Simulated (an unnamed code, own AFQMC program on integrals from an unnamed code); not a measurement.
# ScNH₂F₂ (singlet): AFQMC on the coupled-cluster ladder, def2-TZVP, part 2 of 2

unnamed code, Gaussian basis, and an in-house AFQMC program on its integrals; all values are calculated; def2-TZVP, frozen cores.

### Step 8. B3LYP (unrestricted)

Contents of in.yaml:

```yaml
crystal:
  periodic: [false, false, false]
  atoms:
    - {symbol: N, position_ang: [-0.346976, 0.996602, 0.031395]}
    - {symbol: Sc, position_ang: [0.300272, -0.848610, -0.039928]}
    - {symbol: F, position_ang: [1.732328, -1.312717, 1.005641]}
    - {symbol: F, position_ang: [-0.549790, -2.032188, -1.151492]}
    - {symbol: H, position_ang: [0.034258, 1.748409, 0.603409]}
    - {symbol: H, position_ang: [-1.128091, 1.384403, -0.495225]}
basis:
  gaussian: {orbitals: def2-TZVP}
magnetization: {spin_polarized: true, initial_magnetization: 0}
hamiltonian: {xc: {name: B3LYP}}
```

Run with:

```bash
$ dft run in.yaml --threads 1 --pin off --events-out ev --progress --plain --max-ram 5632MiB --backend cpu
```

Log:

```text
Functional definition: B3LYP
  name "B3LYP"
  cite "Stephens, Devlin, Chabalowski & Frisch, J. Phys. Chem. 98, 11623 (1994) doi:10.1021/j100096a001"
  cite "Becke, Phys. Rev. A 38, 3098 (1988) doi:10.1103/PhysRevA.38.3098"
  cite "Lee, Yang & Parr, Phys. Rev. B 37, 785 (1988) doi:10.1103/PhysRevB.37.785"
  cite "Vosko, Wilk & Nusair, Can. J. Phys. 58, 1200 (1980) doi:10.1139/p80-159"
  parameter a0 = 0.2
  parameter ax = 0.72
  parameter ac = 0.81
  exchange = (1 - a0 - ax)*slater_x + ax*b88_x + a0*exact_x
  correlation = (1 - ac)*vwn_rpa_c + ac*lyp_c
1108 factors; their error is unknown
mean field evaluation 1: about -27651.4688 eV, gradient 6.5e1 eV
mean field evaluation 2: about -27548.3513 eV, gradient 1.7e2 eV
mean field evaluation 4: about -27665.4886 eV, gradient 7.7e0 eV
mean field evaluation 8: about -27665.7157 eV, gradient 2.1e-1 eV
mean field evaluation 16: about -27665.8005 eV, gradient 2.8e-4 eV
mean field -27665.80053891 eV, -1016.6994172519 hartree, gradient 2.2e-5 eV, S^2 0.000000; 0 other end points of the search recorded, 0 dependent functions left out
reference -27665.80083474 eV, -1016.6994281232 hartree; 24, 24 occupied and 126, 126 virtual orbitals, 1108 factors
Total energy: -27665.80083474 eV, -1016.6994281232 hartree
```

Run time: 6.5 s. Hardware: 1 thread of AMD EPYC 7R13 (Zen 3), shared host; peak memory 0.72 GiB.

From the report: ⟨S²⟩ of the determinant 0.000 (pure singlet: 0.00).

### Step 9. wB97M-V (unrestricted)

Changes to in.yaml since step 8:

```diff
@@ -12,2 +12,3 @@
 magnetization: {spin_polarized: true, initial_magnetization: 0}
-hamiltonian: {xc: {name: B3LYP}}
+hamiltonian: {xc: {name: wB97M-V}}
+output: {orbitals: {seedname: orbitals}}
```

Same command.

Log:

```text
Functional definition: wB97M-V
  name "wB97M-V"
  cite "Mardirossian & Head-Gordon, J. Chem. Phys. 144, 214110 (2016) doi:10.1063/1.4952647"
  cite "Becke, J. Chem. Phys. 107, 8554 (1997) doi:10.1063/1.475007"
  cite "Vydrov & Van Voorhis, J. Chem. Phys. 133, 244103 (2010) doi:10.1063/1.3521275"
  # Of w^i u^j: cxij and so on, Table III.
  parameter omega = 0.3/bohr
  parameter cx = 0.15
  parameter cx01 = 1.007
  parameter cx10 = 0.259
  parameter css00 = 0.443
  parameter css04 = -1.437
  parameter css10 = -4.535
  parameter css20 = -3.390
  parameter css43 = 4.278
  parameter cos00 = 1.000
  parameter cos10 = 1.358
  parameter cos20 = 2.924
  parameter cos21 = -8.812
  parameter cos60 = -1.390
  parameter cos61 = 9.142
  parameter b = 6.0
  parameter c = 0.01
  gx(w, u) = 1 - cx + cx01*u + cx10*w
  gss(w, u) = css00 + css04*u^4 + css10*w + css20*w^2 + css43*w^4*u^3
  gos(w, u) = cos00 + cos10*w + (cos20 + cos21*u)*w^2 + (cos60 + cos61*u)*w^6
  exchange = spin_sum(e_x_unif_sr(omega)*gx(b97_w, b97_u_x)) + cx*exact_x_sr(omega) + exact_x_lr(omega)
  correlation = spin_sum(e_c_pw_mod_same_spin*gss(b97_w, b97_u_same))
      + integral(e_c_pw_mod_opposite_spin*gos(b97_w_opposite, b97_u_opposite)) + vv10(b, c)
1072 factors; their error is unknown
224 factors; integrals over basis functions are off by at most 1.4e-5 eV
mean field evaluation 1: about -27651.1737 eV, gradient 5.5e1 eV
mean field evaluation 2: about -27640.6269 eV, gradient 8.3e1 eV
mean field evaluation 4: about -27661.9247 eV, gradient 2.5e0 eV
mean field evaluation 8: about -27661.9535 eV, gradient 3.9e-2 eV
mean field evaluation 16: about -27662.0066 eV, gradient 1.0e-4 eV
mean field -27662.00657904 eV, -1016.5599917984 hartree, gradient 3.6e-5 eV, S^2 0.000000; 0 other end points of the search recorded, 0 dependent functions left out
reference -27662.00666275 eV, -1016.5599948744 hartree; 24, 24 occupied and 126, 126 virtual orbitals, 1072 factors
Total energy: -27662.00666275 eV, -1016.5599948744 hartree
```

It took 20 s on 1 thread of AMD EPYC 7R13 (Zen 3), shared host; peak memory 2.1 GiB.

From the report: ⟨S²⟩ of the determinant 0.000 (pure singlet: 0.00).

### Step 10. B2PLYP (unrestricted)

Changes to in.yaml since step 9:

```diff
@@ -12,3 +12,3 @@
 magnetization: {spin_polarized: true, initial_magnetization: 0}
-hamiltonian: {xc: {name: wB97M-V}}
-output: {orbitals: {seedname: orbitals}}
+hamiltonian: {xc: {name: B2PLYP}}
+correlation: {electrons: outside_noble_gas}
```

Launched as before.

Log:

```text
Functional definition: B2PLYP
  name "B2PLYP"
  cite "Grimme, J. Chem. Phys. 124, 034108 (2006) doi:10.1063/1.2148954"
  cite "Becke, Phys. Rev. A 38, 3098 (1988) doi:10.1103/PhysRevA.38.3098"
  cite "Lee, Yang & Parr, Phys. Rev. B 37, 785 (1988) doi:10.1103/PhysRevB.37.785"
  parameter a = 0.53
  parameter c = 0.27
  exchange = (1 - a)*b88_x + a*exact_x
  correlation = (1 - c)*lyp_c + c*(mp2_os + mp2_ss)
1150 factors; integrals over basis functions are off by at most 9.9e-4 eV
mean field evaluation 1: about -27637.5005 eV, gradient 5.5e1 eV
mean field evaluation 2: about -27637.5220 eV, gradient 5.5e1 eV
mean field evaluation 4: about -27647.5680 eV, gradient 7.7e0 eV
mean field evaluation 8: about -27647.8138 eV, gradient 1.2e0 eV
mean field evaluation 16: about -27647.8184 eV, gradient 2.5e-4 eV
mean field evaluation 32: about -27644.7411 eV, gradient 5.0e0 eV
mean field -27647.81840135 eV, -1016.0385858851 hartree, gradient 1.4e-6 eV, S^2 0.000000; 1 other end points of the search recorded, 0 dependent functions left out
12 core orbitals not correlated: weight in the atoms' cores, before any rotation towards them, 0.882 or more for the frozen orbitals, at most 0.113 for the correlated occupied ones
reference -27647.81858379 eV, -1016.0385925899 hartree; 12, 12 occupied and 126, 126 virtual orbitals, 1150 factors
second order -26.46705137 eV of doubles, -0.00000000 eV of singles
Total energy: -27654.96468766 eV, -1016.3012070633 hartree
```

Run time: 12 s. Hardware: 1 thread of AMD EPYC 7R13 (Zen 3), shared host; peak memory 3 GiB.

From the report: ⟨S²⟩ of the determinant 0.000 (pure singlet: 0.00).

### Step 11. Phaseless AFQMC, CISD trial on RHF

It reads the integrals that the CCSD(T) run on this determinant wrote.

Run with:

```bash
$ afqmc ham --method phaseless --trial cisd --walkers 1100 --populations 20 --least-time 60 --time-step 0.005 --steps-per-block 50 --equilibration-blocks 40 --max-blocks 4000 --target-error 0.0003 --factor-cut 1e-05 --seed 6854 --release-times 0.24,0.48,0.8,1.2 --release-step 0.04 --release-every 5 --taylor-order 6
```

Log:

```text
orbitals 138  electrons 12 12  factors 1075 of 1150
reference energy -1014.58649797 Eh
CCSD correlation -0.80079657 Eh in 13 cycles, weight of the determinant in the CISD state 0.8313
energy of the start -1015.387291 Eh
 block  time / (1/Eh)  mean weight  energy / Eh
     1     0.250  0.9999  -1015.375815
     2     0.500  1.0005  -1015.394828
     3     0.750  1.0016  -1015.395859
     4     1.000  1.0002  -1015.409406
     5     1.250  0.9999  -1015.413865
     6     1.500  1.0015  -1015.408018
     7     1.750  1.0012  -1015.415248
     8     2.000  0.9989  -1015.405485
     9     2.250  1.0005  -1015.406467
    10     2.500  0.9998  -1015.410589
    13     3.250  0.9997  -1015.418632
    16     4.000  1.0012  -1015.413515
    19     4.750  1.0010  -1015.411965
    22     5.500  0.9988  -1015.412103
    25     6.250  0.9999  -1015.418043
    28     7.000  0.9982  -1015.412409
    31     7.750  1.0004  -1015.412959
    34     8.500  1.0004  -1015.411911
    37     9.250  0.9992  -1015.419003
    40    10.000  0.9987  -1015.414340
    43    10.750  1.0006  -1015.413588
    46    11.500  1.0007  -1015.417896
    49    12.250  0.9993  -1015.415407
    52    13.000  0.9993  -1015.417990
    55    13.750  1.0009  -1015.413189
    58    14.500  0.9985  -1015.412980
    61    15.250  1.0011  -1015.414444
    64    16.000  0.9999  -1015.418867
    67    16.750  1.0001  -1015.414804
    70    17.500  0.9991  -1015.419537
    73    18.250  0.9993  -1015.412541
    76    19.000  1.0006  -1015.412585
    79    19.750  1.0001  -1015.416425
    82    20.500  0.9996  -1015.415347
    85    21.250  1.0002  -1015.419184
    88    22.000  0.9992  -1015.417530
    91    22.750  0.9982  -1015.414038
    94    23.500  1.0004  -1015.415337
    97    24.250  1.0018  -1015.411663
   100    25.000  1.0003  -1015.417832
   103    25.750  1.0004  -1015.419308
   106    26.500  1.0003  -1015.417602
   109    27.250  1.0001  -1015.416656
   112    28.000  1.0003  -1015.414797
   115    28.750  1.0011  -1015.414600
   118    29.500  1.0007  -1015.414820
   121    30.250  1.0000  -1015.423991
   124    31.000  1.0005  -1015.420931
   127    31.750  0.9994  -1015.416006
   130    32.500  1.0008  -1015.415519
   133    33.250  0.9986  -1015.419488
error from the spread of 20 populations
released: time / (1/Eh)  energy / Eh  error  mean overlap
  0.24  -1015.417126  0.000793  0.9864
  0.48  -1015.415358  0.000906  0.9896
  0.80  -1015.417033  0.001107  0.9803
  1.20  -1015.415839  0.001196  0.9627
energy -1015.416501 +/- 0.000609 Eh
```

Energy -27630.8906 ± 0.0166 eV. Caveats: constraint bias not in the error; error above the target.

### Step 12. UHF

Changes to in.yaml since step 10:

```diff
@@ -12,3 +12,3 @@
 magnetization: {spin_polarized: true, initial_magnetization: 0}
-hamiltonian: {xc: {name: B2PLYP}}
-correlation: {electrons: outside_noble_gas}
+hamiltonian: {xc: hf}
+output: {orbitals: {seedname: orbitals}}
```

Run with:

```bash
$ dft run in.yaml --threads 1 --pin off --events-out ev --progress --plain --max-ram 16896MiB --backend cuda --devices 0, --max-vram 18GiB
```

Log:

```text
Functional definition: HF
  name "HF"
  cite "Fock, Z. Phys. 61, 126 (1930) doi:10.1007/BF01340294"
  parent pbe
  exchange = exact_x
  correlation = 0
1343 factors; their error is unknown
mean field evaluation 1: about -27601.1536 eV, gradient 4.3e1 eV
mean field evaluation 2: about -27604.5156 eV, gradient 3.3e1 eV
mean field evaluation 4: about -27607.7093 eV, gradient 8.1e-1 eV
mean field evaluation 8: about -27608.3048 eV, gradient 3.9e-2 eV
mean field -27608.30483538 eV, -1014.5864891190 hartree, gradient 1.0e-5 eV, S^2 0.000000; 0 other end points of the search recorded, 0 dependent functions left out
reference -27608.30483538 eV, -1014.5864891190 hartree; 24, 24 occupied and 126, 126 virtual orbitals, 1343 factors
Total energy: -27608.30483538 eV, -1014.5864891190 hartree
```

Wall time 6.5 s (1 × NVIDIA H100 80GB HBM3 with 1 thread of AMD EPYC 7R13 (Zen 3), shared host); peak host memory 3 GiB.

From the report: ⟨S²⟩ of the determinant 0.000 (pure singlet: 0.00).

### Step 13. AFQMC on the ladder

On the RHF determinant, counted from CCSD(T) (a yardstick, not exact):

```tsv
level	energy (eV)	from CCSD(T) (meV)	statistical error (meV)
HF	-27608.3051	+22515.7	
MP2	-27630.0567	+764.0	
CCSD	-27630.0959	+724.9	
CCSD(T)	-27630.8208	0.0	
Phaseless AFQMC, CISD trial, step 0.005, 1100 walkers	-27630.8906	-69.8	16.6
```

The functionals' totals stand on their own zeros and serve differences with other points: PBE -27652.380 eV; r2SCAN -27661.337 eV; PBE0 -27653.033 eV; B3LYP -27665.801 eV; wB97M-V -27662.007 eV; B2PLYP -27654.965 eV.

### Step 14. Results

What follows sums up all 2 parts.

| quantity | value |
| --- | --- |
| Phaseless AFQMC, CISD trial on RHF from CCSD(T) | -69.8 ± 16.6 meV |

In words: On RHF the phaseless walk with the CISD trial lies -69.8 meV from CCSD(T), 4 times its error bar. Error bars are statistical and leave out the constraint, the time step and what remains of the start.
